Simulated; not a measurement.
# C₃H₈Cl₃HfN: single points with varied inputs, part 2 of 2

Gaussian basis; the settings change from run to run. The steps go on from the part before.

**6. BLYP/def2-mTZVPP**

Options: D3(BJ) with three-body dispersion.

in.yaml

```yaml
crystal:
  periodic: [false, false, false]
  atoms:
    - {symbol: C, position_ang: [0.869501, 1.143182, 0.446965]}
    - {symbol: C, position_ang: [0.528461, -0.315060, 0.695394]}
    - {symbol: C, position_ang: [1.572717, -1.240125, 0.091106]}
    - {symbol: N, position_ang: [-0.797206, -0.611797, 0.162770]}
    - {symbol: Hf, position_ang: [-2.140143, 0.461489, -0.843353]}
    - {symbol: Cl, position_ang: [-2.834315, 2.280041, 0.470206]}
    - {symbol: Cl, position_ang: [-1.179919, 1.245631, -2.838017]}
    - {symbol: Cl, position_ang: [-3.893419, -1.027229, -1.256729]}
    - {symbol: H, position_ang: [0.135084, 1.809591, 0.907782]}
    - {symbol: H, position_ang: [0.916342, 1.353915, -0.626641]}
    - {symbol: H, position_ang: [1.845278, 1.386455, 0.870651]}
    - {symbol: H, position_ang: [0.507308, -0.477751, 1.782021]}
    - {symbol: H, position_ang: [2.557540, -1.046862, 0.523500]}
    - {symbol: H, position_ang: [1.325363, -2.288687, 0.275783]}
    - {symbol: H, position_ang: [1.632425, -1.089489, -0.989870]}
    - {symbol: H, position_ang: [-1.045017, -1.583312, 0.328441]}
basis:
  gaussian: {orbitals: def2-mTZVPP}
hamiltonian: {xc: {name: BLYP}, dispersion: d3bjatm}
output: {forces: true}
```

Started as:

```
> dft run in.yaml --threads 5 --pin off --events-out ev --progress --plain --max-ram 66560MiB --backend cpu
```

The log of the run, shortened:

```text
Functional definition: BLYP
  name "BLYP"
  cite "Becke, Phys. Rev. A 38, 3098 (1988) doi:10.1103/PhysRevA.38.3098"
  cite "Lee, Yang & Parr, Phys. Rev. B 37, 785 (1988) doi:10.1103/PhysRevB.37.785"
[...]
2284 factors; their error is unknown
[...]
mean field -43613.10913104 eV, -1602.7521985384 hartree, gradient 3.6e-5 eV, S^2 0.000000; 0 other end points of the search recorded, 0 dependent functions left out
[...]
reference -43613.10959859 eV, -1602.7522157206 hartree; 48, 48 occupied and 190, 190 virtual orbitals, 2284 factors
Total energy: -43614.20689761 eV, -1602.7925407159 hartree
Atom 0 at     0.869501     1.143182     0.446965 Å, force     0.088179     0.327632    -0.021953 eV/Å
Atom 1 at     0.528461    -0.315060     0.695394 Å, force     0.174951     0.015667     0.320425 eV/Å
Atom 2 at     1.572717    -1.240125     0.091106 Å, force     0.212221    -0.203908    -0.110609 eV/Å
[...]
Atom 6 at    -1.179919     1.245631    -2.838017 Å, force     0.258393     0.205105    -0.503919 eV/Å
Atom 7 at    -3.893419    -1.027229    -1.256729 Å, force    -0.448830    -0.384012    -0.105461 eV/Å
Atom 8 at     0.135084     1.809591     0.907782 Å, force    -0.119644     0.126653     0.068911 eV/Å
Atom 9 at     0.916342     1.353915    -0.626641 Å, force     0.005900     0.049240    -0.178858 eV/Å
Atom 10 at     1.845278     1.386455     0.870651 Å, force     0.189816     0.055876     0.082817 eV/Å
Atom 11 at     0.507308    -0.477751     1.782021 Å, force    -0.003219    -0.032745     0.209183 eV/Å
Atom 12 at     2.557540    -1.046862     0.523500 Å, force     0.199405     0.026866     0.079568 eV/Å
Atom 13 at     1.325363    -2.288687     0.275783 Å, force    -0.034995    -0.208084     0.025880 eV/Å
Atom 14 at     1.632425    -1.089489    -0.989870 Å, force     0.014842     0.019410    -0.206199 eV/Å
Atom 15 at    -1.045017    -1.583312     0.328441 Å, force    -0.112534    -0.374455     0.056546 eV/Å
Dipole moment:     0.520646    -0.360065     0.351883 e Å
```

Wall time 3.1 s (5 threads of AMD EPYC 7R13, shared host).

Largest force 0.606 eV/Å, dipole 3.48 D.

**7. SPW92/def2-mTZVP**

This run has density fitting with def2-universal-jkfit, a grid of angular degree 23, high accuracy.

Edit in.yaml of step 6 so:

```diff
@@ -20,4 +20,5 @@
 basis:
-  gaussian: {orbitals: def2-mTZVPP}
-hamiltonian: {xc: {name: BLYP}, dispersion: d3bjatm}
+  gaussian: {orbitals: def2-mTZVP, fitting: {mean_field: def2-universal-jkfit}, final_grid: {core_spheres: 8, valence_spheres: 7, degree: 23}}
+hamiltonian: {xc: {name: SPW92}}
+accuracy: high
 output: {forces: true}
```

Same command.

The log of the run, shortened:

```text
Functional definition: SPW92
  name "SPW92"
  cite "Dirac, Proc. Camb. Phil. Soc. 26, 376 (1930) doi:10.1017/S0305004100016108"
  cite "Slater, Phys. Rev. 81, 385 (1951) doi:10.1103/PhysRev.81.385"
  cite "Perdew & Wang, Phys. Rev. B 45, 13244 (1992) doi:10.1103/PhysRevB.45.13244"
[...]
1057 factors; integrals over basis functions are off by at most 4.0e-1 eV
[...]
mean field -43448.91504063 eV, -1596.7181770108 hartree, gradient 5.2e-8 eV, S^2 0.000000; 0 other end points of the search recorded, 0 dependent functions left out
[...]
reference -43448.91504626 eV, -1596.7181772175 hartree; 48, 48 occupied and 154, 154 virtual orbitals, 1057 factors
Total energy: -43448.91504626 eV, -1596.7181772175 hartree
Atom 0 at     0.869501     1.143182     0.446965 Å, force    -0.194731    -0.599626     0.079105 eV/Å
[...]
Atom 6 at    -1.179919     1.245631    -2.838017 Å, force     0.003421    -0.018449     0.082752 eV/Å
Atom 7 at    -3.893419    -1.027229    -1.256729 Å, force     0.080337     0.054720     0.024919 eV/Å
Atom 8 at     0.135084     1.809591     0.907782 Å, force    -0.243905     0.212102     0.143186 eV/Å
Atom 9 at     0.916342     1.353915    -0.626641 Å, force     0.000254     0.047783    -0.352568 eV/Å
Atom 10 at     1.845278     1.386455     0.870651 Å, force     0.289090     0.076947     0.116533 eV/Å
Atom 11 at     0.507308    -0.477751     1.782021 Å, force    -0.023341    -0.055132     0.337407 eV/Å
Atom 12 at     2.557540    -1.046862     0.523500 Å, force     0.280437     0.060100     0.129374 eV/Å
Atom 13 at     1.325363    -2.288687     0.275783 Å, force    -0.065166    -0.307080     0.052176 eV/Å
Atom 14 at     1.632425    -1.089489    -0.989870 Å, force    -0.002046     0.064534    -0.312094 eV/Å
Atom 15 at    -1.045017    -1.583312     0.328441 Å, force    -0.168350    -0.605378     0.093363 eV/Å
Dipole moment:     0.540594    -0.386650     0.364820 e Å
```

Run time: 1.6 s. Hardware: 5 threads of AMD EPYC 7R13, shared host.

Largest force 0.709 eV/Å, dipole 3.64 D.

**8. BLYP/ANO-RCC-VTZP**

This run has D4 dispersion.

Edit in.yaml of step 7 so:

```diff
@@ -20,5 +20,3 @@
 basis:
-  gaussian: {orbitals: def2-mTZVP, fitting: {mean_field: def2-universal-jkfit}, final_grid: {core_spheres: 8, valence_spheres: 7, degree: 23}}
-hamiltonian: {xc: {name: SPW92}}
-accuracy: high
-output: {forces: true}
+  gaussian: {orbitals: ANO-RCC-VTZP}
+hamiltonian: {xc: {name: BLYP}, dispersion: d4}
```

Started as:

```
> dft run in.yaml --threads 5 --pin off --events-out ev --progress --plain --max-ram 66560MiB --backend cuda --devices 0, --max-vram 37GiB
```

The log of the run:

```text
Functional definition: BLYP
  name "BLYP"
  cite "Becke, Phys. Rev. A 38, 3098 (1988) doi:10.1103/PhysRevA.38.3098"
  cite "Lee, Yang & Parr, Phys. Rev. B 37, 785 (1988) doi:10.1103/PhysRevB.37.785"
  parameter beta = 0.0042
  parameter a = 0.04918
  parameter b = 0.132
  parameter c = 0.2533
  parameter d = 0.349
  exchange = b88_x(beta = beta)
  correlation = lyp_c(a = a, b = b, c = c, d = d)
3272 factors; their error is unknown
mean field evaluation 1: about -452779.9639 eV, gradient 1.3e2 eV
mean field evaluation 2: about -452346.3595 eV, gradient 4.5e2 eV
mean field evaluation 4: about -452800.0595 eV, gradient 5.4e1 eV
mean field evaluation 8: about -452805.8824 eV, gradient 9.4e-1 eV
mean field evaluation 16: about -452805.8285 eV, gradient 7.5e-3 eV
mean field -452805.82847729 eV, -16640.3072737262 hartree, gradient 2.5e-5 eV, S^2 0.000000; 0 other end points of the search recorded, 0 dependent functions left out
reference -452805.82900089 eV, -16640.3072929682 hartree; 78, 78 occupied and 360, 360 virtual orbitals, 3272 factors
Total energy: -452806.84688964 eV, -16640.3446996897 hartree
Relativity: scalar
```

Wall time 22 s (1 × H100 (card shared with other runs) with 5 threads of AMD EPYC 7R13, shared host); peak host memory 1.4 GiB.

**9. B3LYP5/def2-mTZVPP**

This run has atoms shaken by 0.15 Å, high accuracy.

in.yaml

```yaml
crystal:
  periodic: [false, false, false]
  atoms:
    - {symbol: C, position_ang: [0.591418, 1.057134, 0.560279]}
    - {symbol: C, position_ang: [0.341625, 0.059301, 0.755294]}
    - {symbol: C, position_ang: [1.715661, -1.452130, -0.176208]}
    - {symbol: N, position_ang: [-0.892986, -0.607373, 0.156172]}
    - {symbol: Hf, position_ang: [-2.206613, 0.275949, -0.868569]}
    - {symbol: Cl, position_ang: [-2.912822, 2.115918, 0.552053]}
    - {symbol: Cl, position_ang: [-1.213288, 1.303970, -3.229592]}
    - {symbol: Cl, position_ang: [-3.936845, -1.311497, -1.155876]}
    - {symbol: H, position_ang: [-0.053576, 1.862292, 0.827498]}
    - {symbol: H, position_ang: [1.009694, 1.265608, -0.627851]}
    - {symbol: H, position_ang: [2.050636, 1.358438, 0.737574]}
    - {symbol: H, position_ang: [0.446660, -0.270490, 1.787962]}
    - {symbol: H, position_ang: [2.346937, -0.845828, 0.818048]}
    - {symbol: H, position_ang: [1.221234, -2.268459, 0.090310]}
    - {symbol: H, position_ang: [1.510750, -1.248692, -1.290050]}
    - {symbol: H, position_ang: [-0.931703, -1.401700, 0.272397]}
basis:
  gaussian: {orbitals: def2-mTZVPP}
hamiltonian: {xc: {name: B3LYP5}}
accuracy: high
```

Started as:

```
> dft run in.yaml --threads 5 --pin off --events-out ev --progress --plain --max-ram 66560MiB --backend cpu
```

The log of the run, shortened:

```text
Functional definition: B3LYP5
  name "B3LYP5"
  cite "Stephens, Devlin, Chabalowski & Frisch, J. Phys. Chem. 98, 11623 (1994) doi:10.1021/j100096a001"
  cite "Becke, Phys. Rev. A 38, 3098 (1988) doi:10.1103/PhysRevA.38.3098"
  cite "Lee, Yang & Parr, Phys. Rev. B 37, 785 (1988) doi:10.1103/PhysRevB.37.785"
  cite "Vosko, Wilk & Nusair, Can. J. Phys. 58, 1200 (1980) doi:10.1139/p80-159"
[...]
4968 factors; integrals over basis functions are off by at most 1.1e-7 eV
[...]
mean field -43593.15476749 eV, -1602.0188892036 hartree, gradient 4.8e-8 eV, S^2 0.000000; 0 other end points of the search recorded, 0 dependent functions left out
reference -43593.15482201 eV, -1602.0188912074 hartree; 48, 48 occupied and 190, 190 virtual orbitals, 4968 factors
Total energy: -43593.15482201 eV, -1602.0188912074 hartree
```

Run time: 17 s. Hardware: 5 threads of AMD EPYC 7R13, shared host; peak memory 2.1 GiB.

**10. The runs in one table**

```tsv
level	charge	multiplicity	geometry	functions	energy (eV)	time
RPBE/def2-SVPD	-1	2	shaken	260	-43596.855	43 s
SVWN5/def2-mTZVPP	0	1	scaled	238	-43446.287	2.5 s
PBE0/def2-mTZVPP	0	1	relaxed	238	-43598.057	23 s
LC-wPBE/def2-SVP	0	1	relaxed	182	-43586.388	2.5 s
BLYP/def2-mTZVPP	0	1	relaxed	238	-43614.207	3.1 s
SPW92/def2-mTZVP	0	1	relaxed	202	-43448.915	1.6 s
BLYP/ANO-RCC-VTZP	0	1	relaxed	438	-452806.847	22 s
B3LYP5/def2-mTZVPP	0	1	shaken	238	-43593.155	17 s
```

**11. Outcome**

What follows sums up all 2 parts.

| quantity | value |
| --- | --- |
| runs | 8 |
| quickest | SPW92/def2-mTZVP, 1.6 s |
| slowest | RPBE/def2-SVPD, 43 s |
| spread of total energies, same state and geometry | 409357.9 eV |
| dipole, same state and geometry | 3.48 to 3.64 D |

**Reading.** Run time spans a factor of 26, from SPW92/def2-mTZVP to RPBE/def2-SVPD. The jobs differ in tasks and options as well as level. The totals spread over 409358 eV; they can't be compared across methods or bases. Some of these runs are scalar-relativistic and others not, which shifts the totals of all-electron atoms past neon by eV; core potentials, where a basis has them, take the core out of the total altogether. At the PBE0-D4/def2-TZVP geometry and in the same state, runs without warnings or point charges leave forces up to 0.71 eV/Å (SPW92/def2-mTZVP), against 5.3 eV/Å where the atoms were moved.
